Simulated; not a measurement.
# CH8N3NbO: single points with varied inputs, part 2 of 2

Gaussian basis; the settings change from run to run. Earlier steps stand in the parts before.

### Step 9. B2PLYP/def2-mTZVP

Options: atoms shaken by 0.03 Å, high accuracy.

in.yaml reads:

```yaml
crystal:
  periodic: [false, false, false]
  atoms:
    - {symbol: C, position_ang: [-0.549111, -0.132522, 2.424640]}
    - {symbol: O, position_ang: [-0.483256, -0.372694, 1.144732]}
    - {symbol: Nb, position_ang: [0.098635, 0.070270, -0.578591]}
    - {symbol: N, position_ang: [1.216862, 1.507464, -0.595876]}
    - {symbol: N, position_ang: [-1.379781, 0.544609, -1.763840]}
    - {symbol: N, position_ang: [1.248914, -1.357349, -1.329445]}
    - {symbol: H, position_ang: [-0.076665, -1.025287, 3.032534]}
    - {symbol: H, position_ang: [-1.532072, 0.017859, 2.798358]}
    - {symbol: H, position_ang: [0.096242, 0.714182, 2.772903]}
    - {symbol: H, position_ang: [1.763288, 2.330827, -0.494378]}
    - {symbol: H, position_ang: [-1.442106, 1.405586, -2.290079]}
    - {symbol: H, position_ang: [-2.109424, -0.068934, -2.043858]}
    - {symbol: H, position_ang: [0.949396, -2.342786, -1.428867]}
    - {symbol: H, position_ang: [2.174867, -1.300796, -1.748099]}
basis:
  gaussian: {orbitals: def2-mTZVP}
hamiltonian: {xc: {name: B2PLYP}}
accuracy: high
output: {forces: true}
```

Command:

```
> dft run in.yaml --threads 4 --pin off --events-out ev --progress --plain --max-ram 11315MiB
```

What it wrote, cut to the lines that bear on the results:

```text
Functional definition: B2PLYP
  name "B2PLYP"
  cite "Grimme, J. Chem. Phys. 124, 034108 (2006) doi:10.1063/1.2148954"
  cite "Becke, Phys. Rev. A 38, 3098 (1988) doi:10.1103/PhysRevA.38.3098"
  cite "Lee, Yang & Parr, Phys. Rev. B 37, 785 (1988) doi:10.1103/PhysRevB.37.785"
[...]
3219 factors; integrals over basis functions are off by at most 1.6e-8 eV
[...]
mean field -9218.30375410 eV, -338.7664145726 hartree, gradient 5.5e-8 eV, S^2 0.000000; 0 other end points of the search recorded, 0 dependent functions left out
5 core orbitals not correlated: weight in the atoms' cores, before any rotation towards them, 1.000 or more for the frozen orbitals, at most 0.000 for the correlated occupied ones
reference -9218.30379268 eV, -338.7664159904 hartree; 23, 23 occupied and 129, 129 virtual orbitals, 3219 factors
second order -41.69072365 eV of doubles, -0.00000000 eV of singles
[...]
Atom 4 at    -1.379781     0.544609    -1.763840 Å, force    -0.472116     0.948132    -0.596076 eV/Å
Atom 5 at     1.248914    -1.357349    -1.329445 Å, force     0.393694    -1.709388    -0.530864 eV/Å
Atom 6 at    -0.076665    -1.025287     3.032534 Å, force    -1.024281     1.244567    -0.878666 eV/Å
Atom 7 at    -1.532072     0.017859     2.798358 Å, force    -1.090067     0.157080     0.262546 eV/Å
Atom 8 at     0.096242     0.714182     2.772903 Å, force    -0.540694    -0.178589    -0.459673 eV/Å
Atom 9 at     1.763288     2.330827    -0.494378 Å, force     0.601495     0.806337     0.172400 eV/Å
Atom 10 at    -1.442106     1.405586    -2.290079 Å, force    -0.031692     0.058773    -0.030660 eV/Å
Atom 11 at    -2.109424    -0.068934    -2.043858 Å, force    -0.775657    -0.618682    -0.273479 eV/Å
Atom 12 at     0.949396    -2.342786    -1.428867 Å, force     0.042894     0.693338     0.146249 eV/Å
Atom 13 at     2.174867    -1.300796    -1.748099 Å, force    -0.179698     0.280423     0.180046 eV/Å
Dipole moment:    -0.133423    -0.111114    -0.107502 e Å
```

Wall time 27 s (4 threads of Arm Neoverse V2, shared host); peak memory 0.92 GiB.

Largest force 5.967 eV/Å, dipole 0.98 D.

### Step 10. r2SCAN50/def2-TZVPP

Set apart from the defaults: atoms shaken by 0.15 Å, finite nuclei, D4 dispersion, relativity set to scalar, the search for lower states set to light.

in.yaml reads:

```yaml
crystal:
  periodic: [false, false, false]
  atoms:
    - {symbol: C, position_ang: [-0.543823, -0.034727, 2.638567]}
    - {symbol: O, position_ang: [-0.554588, -0.546882, 1.152025]}
    - {symbol: Nb, position_ang: [0.355792, -0.050940, -0.540888]}
    - {symbol: N, position_ang: [1.098635, 1.351428, -0.662070]}
    - {symbol: N, position_ang: [-1.265979, 0.474967, -1.707495]}
    - {symbol: N, position_ang: [1.426472, -1.347161, -1.367095]}
    - {symbol: H, position_ang: [-0.236526, -1.052984, 2.826332]}
    - {symbol: H, position_ang: [-1.478535, 0.268801, 2.916478]}
    - {symbol: H, position_ang: [-0.010283, 0.936636, 2.956122]}
    - {symbol: H, position_ang: [1.799535, 2.531027, -0.644275]}
    - {symbol: H, position_ang: [-1.436357, 1.395124, -2.286996]}
    - {symbol: H, position_ang: [-2.125043, -0.095732, -1.937518]}
    - {symbol: H, position_ang: [1.031214, -2.395425, -1.614467]}
    - {symbol: H, position_ang: [2.146377, -1.463254, -1.903398]}
basis:
  gaussian: {orbitals: def2-TZVPP, nuclear_model: gaussian}
hamiltonian: {xc: {name: r2SCAN50}, dispersion: d4, pseudopotentials: {relativity: scalar}}
scf: {lower_state_search: light}
output: {forces: true}
```

Launched as before.

What it wrote, cut to the lines that bear on the results:

```text
Functional definition: r2SCAN50
  name "r2SCAN50"
  cite "Bursch, Neugebauer, Ehlert & Grimme, J. Chem. Phys. 156, 134105 (2022) doi:10.1063/5.0086040"
  cite "Furness, Kaplan, Ning, Perdew & Sun, J. Phys. Chem. Lett. 11, 8208 (2020) doi:10.1021/acs.jpclett.0c02405"
  cite "Furness, Kaplan, Ning, Perdew & Sun, J. Phys. Chem. Lett. 11, 9248 (2020) doi:10.1021/acs.jpclett.0c03077"
  parent r2scan
[...]
1789 factors; their error is unknown
[...]
mean field -9232.62581270 eV, -339.2927405183 hartree, gradient 2.2e-5 eV, S^2 0.000000; 0 other end points of the search recorded, 0 dependent functions left out
[...]
reference -9232.62583028 eV, -339.2927411642 hartree; 28, 28 occupied and 295, 295 virtual orbitals, 1789 factors
Total energy: -9232.73430791 eV, -339.2967276437 hartree
Relativity: scalar
[...]
Atom 4 at    -1.265979     0.474967    -1.707495 Å, force    -1.629718     1.350759    -1.951292 eV/Å
Atom 5 at     1.426472    -1.347161    -1.367095 Å, force    -4.092714    -6.196532     0.698521 eV/Å
Atom 6 at    -0.236526    -1.052984     2.826332 Å, force     0.287059     0.834356     2.476215 eV/Å
Atom 7 at    -1.478535     0.268801     2.916478 Å, force    -2.817125    -0.381479     0.359137 eV/Å
Atom 8 at    -0.010283     0.936636     2.956122 Å, force     0.506346    -2.201800    -1.243923 eV/Å
Atom 9 at     1.799535     2.531027    -0.644275 Å, force    -3.288670    -5.333018    -0.117029 eV/Å
Atom 10 at    -1.436357     1.395124    -2.286996 Å, force     0.985143    -2.897630     2.035243 eV/Å
Atom 11 at    -2.125043    -0.095732    -1.937518 Å, force     1.963626     0.830484     0.729773 eV/Å
Atom 12 at     1.031214    -2.395425    -1.614467 Å, force     0.498572     3.743903     1.572766 eV/Å
Atom 13 at     2.146377    -1.463254    -1.903398 Å, force     5.553746     0.427760    -3.426169 eV/Å
Dipole moment:     0.316191     0.063722    -0.039272 e Å
```

It took 9.5 s on 4 threads of Arm Neoverse V2, shared host; peak memory 1.2 GiB.

Largest force 15.287 eV/Å, dipole 1.56 D.

### Step 11. The runs in one table

```tsv
level	charge	multiplicity	geometry	functions	energy (eV)	time
B2PLYP/def2-TZVPD	0	3	relaxed	300	-9228.677	2 min
SVWN5/x2c-TZVPPall	-1	2	relaxed	346	-111444.876	46 s
MP2/ANO-RCC-VTZP	0	1	shaken	330	-111549.372	53 s
SPW92/def2-TZVPP	0	3	shaken	323	-9172.592	21 s
PBE-QIDH/ANO-RCC-VTZP	0	1	relaxed	330	-111599.102	57 s
PBE0/ANO-RCC-VTZP	1	2	relaxed	330	-111602.846	3.2 min
PBE0/def2-TZVPD	1	2	relaxed	300	-9224.514	22 s
B2PLYP/def2-mTZVP	0	1	shaken	157	-9229.560	27 s
r2SCAN50/def2-TZVPP	0	1	shaken	323	-9232.734	9.5 s
```

### Step 12. What came out

This closing draws on all 2 parts.

| quantity | value |
| --- | --- |
| runs | 9 |
| quickest | r2SCAN50/def2-TZVPP, 9.5 s |
| slowest | PBE0/ANO-RCC-VTZP, 3.2 min |

The runs differ in state or geometry as well as level, so their energies can't be set against each other. Run time spans a factor of 20, from r2SCAN50/def2-TZVPP to PBE0/ANO-RCC-VTZP. The jobs differ in tasks and options as well as level. At the PBE0-D4/def2-TZVP geometry and in the same state, the sound runs without point charges leave forces up to 0.23 eV/Å (PBE-QIDH/ANO-RCC-VTZP), against 40.7 eV/Å where the atoms were moved.
